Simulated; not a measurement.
# C2H9GeN: a spread of methods and bases, part 2 of 2

Gaussian basis; the settings change from run to run.

### Step 9. B2PLYP/def2-mTZVPP

Options: a point charge of -1.00 e beside it, high accuracy.

File in.yaml:

```yaml
crystal:
  periodic: [false, false, false]
  atoms:
    - {symbol: C, position_ang: [-0.912774, 1.771474, -0.275972]}
    - {symbol: C, position_ang: [-0.259569, 0.593704, 0.419457]}
    - {symbol: N, position_ang: [0.248937, -0.369348, -0.542186]}
    - {symbol: Ge, position_ang: [0.831078, -1.998658, 0.079600]}
    - {symbol: H, position_ang: [-0.187391, 2.309182, -0.893956]}
    - {symbol: H, position_ang: [-1.318747, 2.479844, 0.450363]}
    - {symbol: H, position_ang: [-1.721961, 1.431552, -0.925393]}
    - {symbol: H, position_ang: [-1.003243, 0.084924, 1.043454]}
    - {symbol: H, position_ang: [0.516450, 0.964288, 1.109059]}
    - {symbol: H, position_ang: [0.902711, 0.063160, -1.181909]}
    - {symbol: H, position_ang: [1.380588, -2.774211, -1.126910]}
    - {symbol: H, position_ang: [-0.386637, -2.707552, 0.694736]}
    - {symbol: H, position_ang: [1.931058, -1.882958, 1.164554]}
basis:
  gaussian: {orbitals: def2-mTZVPP, point_charges: [{charge: -1.00, position_ang: [5.577, -0.702, 0.589]}]}
hamiltonian: {xc: {name: B2PLYP}}
accuracy: high
output: {forces: true}
```

Launch:

```console
dft run in.yaml --threads 2 --pin off --events-out ev --progress --plain --max-ram 22528MiB --backend cpu
```

Log:

```text
Functional definition: B2PLYP
  name "B2PLYP"
  cite "Grimme, J. Chem. Phys. 124, 034108 (2006) doi:10.1063/1.2148954"
  cite "Becke, Phys. Rev. A 38, 3098 (1988) doi:10.1103/PhysRevA.38.3098"
  cite "Lee, Yang & Parr, Phys. Rev. B 37, 785 (1988) doi:10.1103/PhysRevB.37.785"
  parameter a = 0.53
  parameter c = 0.27
  exchange = (1 - a)*b88_x + a*exact_x
  correlation = (1 - c)*lyp_c + c*(mp2_os + mp2_ss)
3143 factors; integrals over basis functions are off by at most 1.7e-8 eV
mean field evaluation 1: about -60203.4310 eV, gradient 5.3e1 eV
mean field evaluation 2: about -60203.4703 eV, gradient 5.3e1 eV
mean field evaluation 4: about -60209.2361 eV, gradient 5.8e0 eV
mean field evaluation 8: about -60209.3072 eV, gradient 2.9e-1 eV
mean field evaluation 16: about -60209.3074 eV, gradient 1.2e-4 eV
mean field -60209.30743666 eV, -2212.6512369630 hartree, gradient 5.0e-8 eV, S^2 0.000000; 0 other end points of the search recorded, 0 dependent functions left out
12 core orbitals not correlated: weight in the atoms' cores, before any rotation towards them, 1.000 or more for the frozen orbitals, at most 0.000 for the correlated occupied ones
reference -60209.30746571 eV, -2212.6512380304 hartree; 18, 18 occupied and 113, 113 virtual orbitals, 3143 factors
second order -23.96507581 eV of doubles, -0.00000000 eV of singles
the calculation of the forces begins
Total energy: -60215.77803618 eV, -2212.8890271092 hartree
Atom 0 at    -0.912774     1.771474    -0.275972 Å, force    -0.132125     0.236034    -0.147513 eV/Å
Atom 1 at    -0.259569     0.593704     0.419457 Å, force     0.082558     0.049181     0.385347 eV/Å
Atom 2 at     0.248937    -0.369348    -0.542186 Å, force    -0.309423     0.105036    -0.370828 eV/Å
Atom 3 at     0.831078    -1.998658     0.079600 Å, force     0.761769    -0.362273     0.341999 eV/Å
Atom 4 at    -0.187391     2.309182    -0.893956 Å, force    -0.031666    -0.053505     0.050130 eV/Å
Atom 5 at    -1.318747     2.479844     0.450363 Å, force     0.010134    -0.004992    -0.016785 eV/Å
Atom 6 at    -1.721961     1.431552    -0.925393 Å, force     0.028466     0.009684     0.027915 eV/Å
Atom 7 at    -1.003243     0.084924     1.043454 Å, force     0.022577     0.016918    -0.042904 eV/Å
Atom 8 at     0.516450     0.964288     1.109059 Å, force    -0.040907    -0.040487    -0.088839 eV/Å
Atom 9 at     0.902711     0.063160    -1.181909 Å, force     0.129216     0.002204     0.062003 eV/Å
Atom 10 at     1.380588    -2.774211    -1.126910 Å, force    -0.157196     0.050342     0.090432 eV/Å
Atom 11 at    -0.386637    -2.707552     0.694736 Å, force    -0.044375     0.027939    -0.085657 eV/Å
Atom 12 at     1.931058    -1.882958     1.164554 Å, force    -0.266327    -0.040171    -0.186305 eV/Å
Dipole moment:     0.348404     0.101217     0.085927 e Å
```

Wall time 27 s (2 threads of AMD EPYC 7R13, shared host); peak memory 0.82 GiB.

Largest force 0.910 eV/Å, dipole 1.79 D.

### Step 10. PBEsol/def2-TZVP

Options: atoms shaken by 0.08 Å, D3(BJ) with three-body dispersion.

File in.yaml:

```yaml
crystal:
  periodic: [false, false, false]
  atoms:
    - {symbol: C, position_ang: [-0.825086, 1.777565, -0.151875]}
    - {symbol: C, position_ang: [-0.280871, 0.497175, 0.475975]}
    - {symbol: N, position_ang: [0.309497, -0.266229, -0.517615]}
    - {symbol: Ge, position_ang: [0.879487, -2.033888, 0.069489]}
    - {symbol: H, position_ang: [-0.257194, 2.296593, -0.832868]}
    - {symbol: H, position_ang: [-1.442986, 2.424702, 0.359322]}
    - {symbol: H, position_ang: [-1.757941, 1.444821, -0.982717]}
    - {symbol: H, position_ang: [-1.012912, 0.074214, 1.036331]}
    - {symbol: H, position_ang: [0.329927, 1.051458, 1.226800]}
    - {symbol: H, position_ang: [0.818254, 0.148431, -1.349496]}
    - {symbol: H, position_ang: [1.302581, -2.723350, -1.024144]}
    - {symbol: H, position_ang: [-0.411485, -2.742782, 0.768666]}
    - {symbol: H, position_ang: [1.958060, -1.805502, 1.115614]}
basis:
  gaussian: {orbitals: def2-TZVP}
hamiltonian: {xc: {name: PBEsol}, dispersion: d3bjatm}
```

Launched as before.

Log:

```text
Functional definition: PBEsol
  name "PBEsol"
  cite "Perdew et al., Phys. Rev. Lett. 100, 136406 (2008) doi:10.1103/PhysRevLett.100.136406"
  cite "Perdew, Burke & Ernzerhof, Phys. Rev. Lett. 77, 3865 (1996) doi:10.1103/PhysRevLett.77.3865"
  parent pbesol
  exchange = pbesol_x
  correlation = pbesol_c
1269 factors; their error is unknown
mean field evaluation 1: about -60141.1955 eV, gradient 8.9e1 eV
mean field evaluation 2: about -60036.9032 eV, gradient 1.9e2 eV
mean field evaluation 4: about -60157.2098 eV, gradient 2.1e1 eV
mean field evaluation 8: about -60158.1149 eV, gradient 3.1e-1 eV
mean field evaluation 16: about -60158.0797 eV, gradient 2.7e-4 eV
mean field -60158.07965142 eV, -2210.7686505788 hartree, gradient 3.9e-5 eV, S^2 0.000000; 0 other end points of the search recorded, 0 dependent functions left out
reference -60158.07969713 eV, -2210.7686522587 hartree; 30, 30 occupied and 165, 165 virtual orbitals, 1269 factors
Total energy: -60158.17444362 eV, -2210.7721341280 hartree
```

Run time: 2.1 s. Hardware: 2 threads of AMD EPYC 7R13, shared host.

### Step 11. All runs side by side

| level | charge | multiplicity | geometry | functions | energy (eV) | time |
| --- | --- | --- | --- | --- | --- | --- |
| RPBE/pcseg-2 | 0 | 1 | shaken | 259 | -60228.582 | 27 s |
| revPBE0/x2c-TZVPPall | 0 | 1 | shaken | 267 | -60808.875 | 4.3 s |
| r2SCAN50/aug-cc-pVDZ | 0 | 1 | relaxed | 186 | -60224.506 | 10 s |
| revPBE/def2-SVP | 0 | 1 | scaled | 119 | -60213.402 | 1.4 s |
| wB97X/def2-SVPD | 0 | 1 | relaxed | 170 | -60219.760 | 9.6 s |
| PBE0/cc-pVDZ | 0 | 3 | relaxed | 114 | -60211.161 | 5 s |
| PBEsol/6-31G | -1 | 2 | relaxed | 74 | -60145.532 | 1.7 s |
| B2PLYP/def2-mTZVPP | 0 | 1 | relaxed, point charge | 143 | -60215.778 | 27 s |
| PBEsol/def2-TZVP | 0 | 1 | shaken | 195 | -60158.174 | 2.1 s |

### Step 12. Results

This closing draws on all 2 parts.

```
                                         quantity                   value
                                             runs                       9
                                         quickest  revPBE/def2-SVP, 1.4 s
                                          slowest      RPBE/pcseg-2, 27 s
spread of total energies, same state and geometry                  4.7 eV
                  dipole, same state and geometry          0.85 to 0.87 D
```

What this shows: RPBE/pcseg-2 took 20 times as long as revPBE/def2-SVP. The jobs differ in tasks and options as well as level. At the PBE0-D4/def2-TZVP geometry and in the same state, runs without warnings or point charges leave forces up to 0.26 eV/Å (r2SCAN50/aug-cc-pVDZ), against 3.8 eV/Å where the atoms were moved.
